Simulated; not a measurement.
Debugging a projected density of states of TcRh, space group P-6m2 (unnamed code's Python interface).

Input file `tcrh.cif`:
```cif
data_TcRh
_cell_length_a 2.722055
_cell_length_b 2.722055
_cell_length_c 4.331126
_cell_angle_alpha 90.00000
_cell_angle_beta 90.00000
_cell_angle_gamma 120.00000
_symmetry_space_group_name_H-M 'P 1'
_symmetry_Int_Tables_number 1
loop_
_symmetry_equiv_pos_as_xyz
'x, y, z'
loop_
_atom_site_label
_atom_site_type_symbol
_atom_site_fract_x
_atom_site_fract_y
_atom_site_fract_z
Tc1 Tc    0.361028    0.785790    0.000000
Rh2 Rh    0.000000    0.000000    0.165563
```

Script `pdos_tcrh.py`:
```python
"""Projected density of states of TcRh."""

import dft
from ase.io import read
import numpy as np

XC = "PBEsol"
DISPERSION = "d4"
KMESH = (13, 13, 7)
SMEARING = "Gaussian"
SMEARING_WIDTH = 0.1
MAX_ITERATIONS = 95

atoms = read("tcrh.cif")
system = dft.Crystal.from_ase(atoms)

setup = (
    system.calculation()
    .functional(XC, dispersion=DISPERSION)
    .basis(41 * dft.Ry)
    .kpoints(mesh=KMESH)
    .occupations(SMEARING, width=SMEARING_WIDTH)
    .scf(max_iterations=MAX_ITERATIONS)
    .density_of_states(projected=True, method="smearing", broadening_width=0.15, energy_step=0.1)  # states per eV and cell
)
out = setup.run(threads=1, pin="off")
summary = out.report

dos = out.density_of_states()
energy = np.asarray(dos.energies_ev) - dos.fermi_ev
curves = {}
for site in out.projected_density_of_states().sites:
    for shell in site.shells:
        weight = sum(np.sum(curve.g_bin_mean_per_ev, axis=0) for curve in shell.curves)
        name = f"{site.species} {shell.label}"
        curves[name] = curves.get(name, 0) + weight

step = energy[1] - energy[0]
windows = [(-8, -4), (-4, 0), (0, 4)]
print("states by shell in windows of E - E_F (eV):", windows)
for name, g in curves.items():
    print(f"{name:8s}", " ".join(f"{step * g[(energy >= a) & (energy < b)].sum():8.3f}" for a, b in windows))
filled = (energy < 0) & (energy > -8)
for name, g in curves.items():
    if g[filled].sum() * step > 0.5:
        print(f"centre of {name}: {np.average(energy[filled], weights=g[filled]):.2f} eV")
```

```console
$ python pdos_tcrh.py
states by shell in windows of E - E_F (eV): [(-8, -4), (-4, 0), (0, 4)]
Tc 4S       0.048    0.038    0.038
Tc 5S       0.274    0.436    0.363
Tc 4P       0.112    0.040    0.038
Tc 4D       1.161    2.183    2.259
Rh 4S       0.013    0.020    0.019
Rh 5S       0.260    0.458    0.401
Rh 4P       0.052    0.069    0.053
Rh 4D       1.951    0.918    1.357
centre of Tc 5S: -3.36 eV
centre of Tc 4D: -3.14 eV
centre of Rh 5S: -3.22 eV
centre of Rh 4D: -5.16 eV
```

The script ran to its end, but the result can't be trusted. Why?

The fault: Cartesian positions are read as fractions. Mended:

```diff
--- before
+++ after
@@ -12,2 +12,3 @@
 MAX_ITERATIONS = 95
+EXTRA_BANDS = 10
 
@@ -23,2 +24,3 @@
     .scf(max_iterations=MAX_ITERATIONS)
+    .scf(extra_bands=EXTRA_BANDS)
     .density_of_states(projected=True, method="smearing", broadening_width=0.15, energy_step=0.1)  # states per eV and cell
--- tcrh.cif
+++ tcrh.cif
@@ -19,2 +19,2 @@
-Tc1 Tc    0.361028    0.785790    0.000000
-Rh2 Rh    0.000000    0.000000    0.165563
+Tc1 Tc    0.666667    0.333333    0.000000
+Rh2 Rh    0.000000    0.000000    0.500000
```

With that change:

```console
$ python pdos_tcrh.py
DeckWarning: the atoms were moved onto the symmetric positions of the space group found under crystal.symmetry.tolerance 1.0e-5 (fractional; no operation is sought that the atoms, as they stand in a [...]
states by shell in windows of E - E_F (eV): [(-8, -4), (-4, 0), (0, 4)]
Tc 4S       0.025    0.001    0.004
Tc 5S       0.481    0.281    0.250
Tc 4P       0.027    0.029    0.006
Tc 4D       1.810    4.227    3.523
Rh 4S       0.007    0.000    0.002
Rh 5S       0.503    0.237    0.302
Rh 4P       0.021    0.022    0.004
Rh 4D       2.981    5.135    1.708
centre of Tc 5S: -4.29 eV
centre of Tc 4D: -2.88 eV
centre of Rh 5S: -4.59 eV
centre of Rh 4D: -3.28 eV
```
(Warnings from the package without file and line, shortened.)

Dispersion corrections can be off by several per cent in the lattices of metals, and by several GPa in the pressure at a fixed cell. The mesh is modest for a metal, so energies can be off by several to tens of meV an atom and pressures by half a GPa or more; differences at equal mesh fare better. The structure comes from a database of computed cells and needn't be a stable or known phase. Curves are summed over the cell's atoms. Only shells that the potentials hold have channels, so projections don't add up to the total, least of all where a shell is missing (p of most metals); heights and places of peaks move with the mesh. The density of states is complete only as far up as bands were computed. A band centre counts only the states inside the window taken. The whole script took 12 s on 1 thread of Arm Neoverse V1 (shared host), peak memory 0.48 GiB.
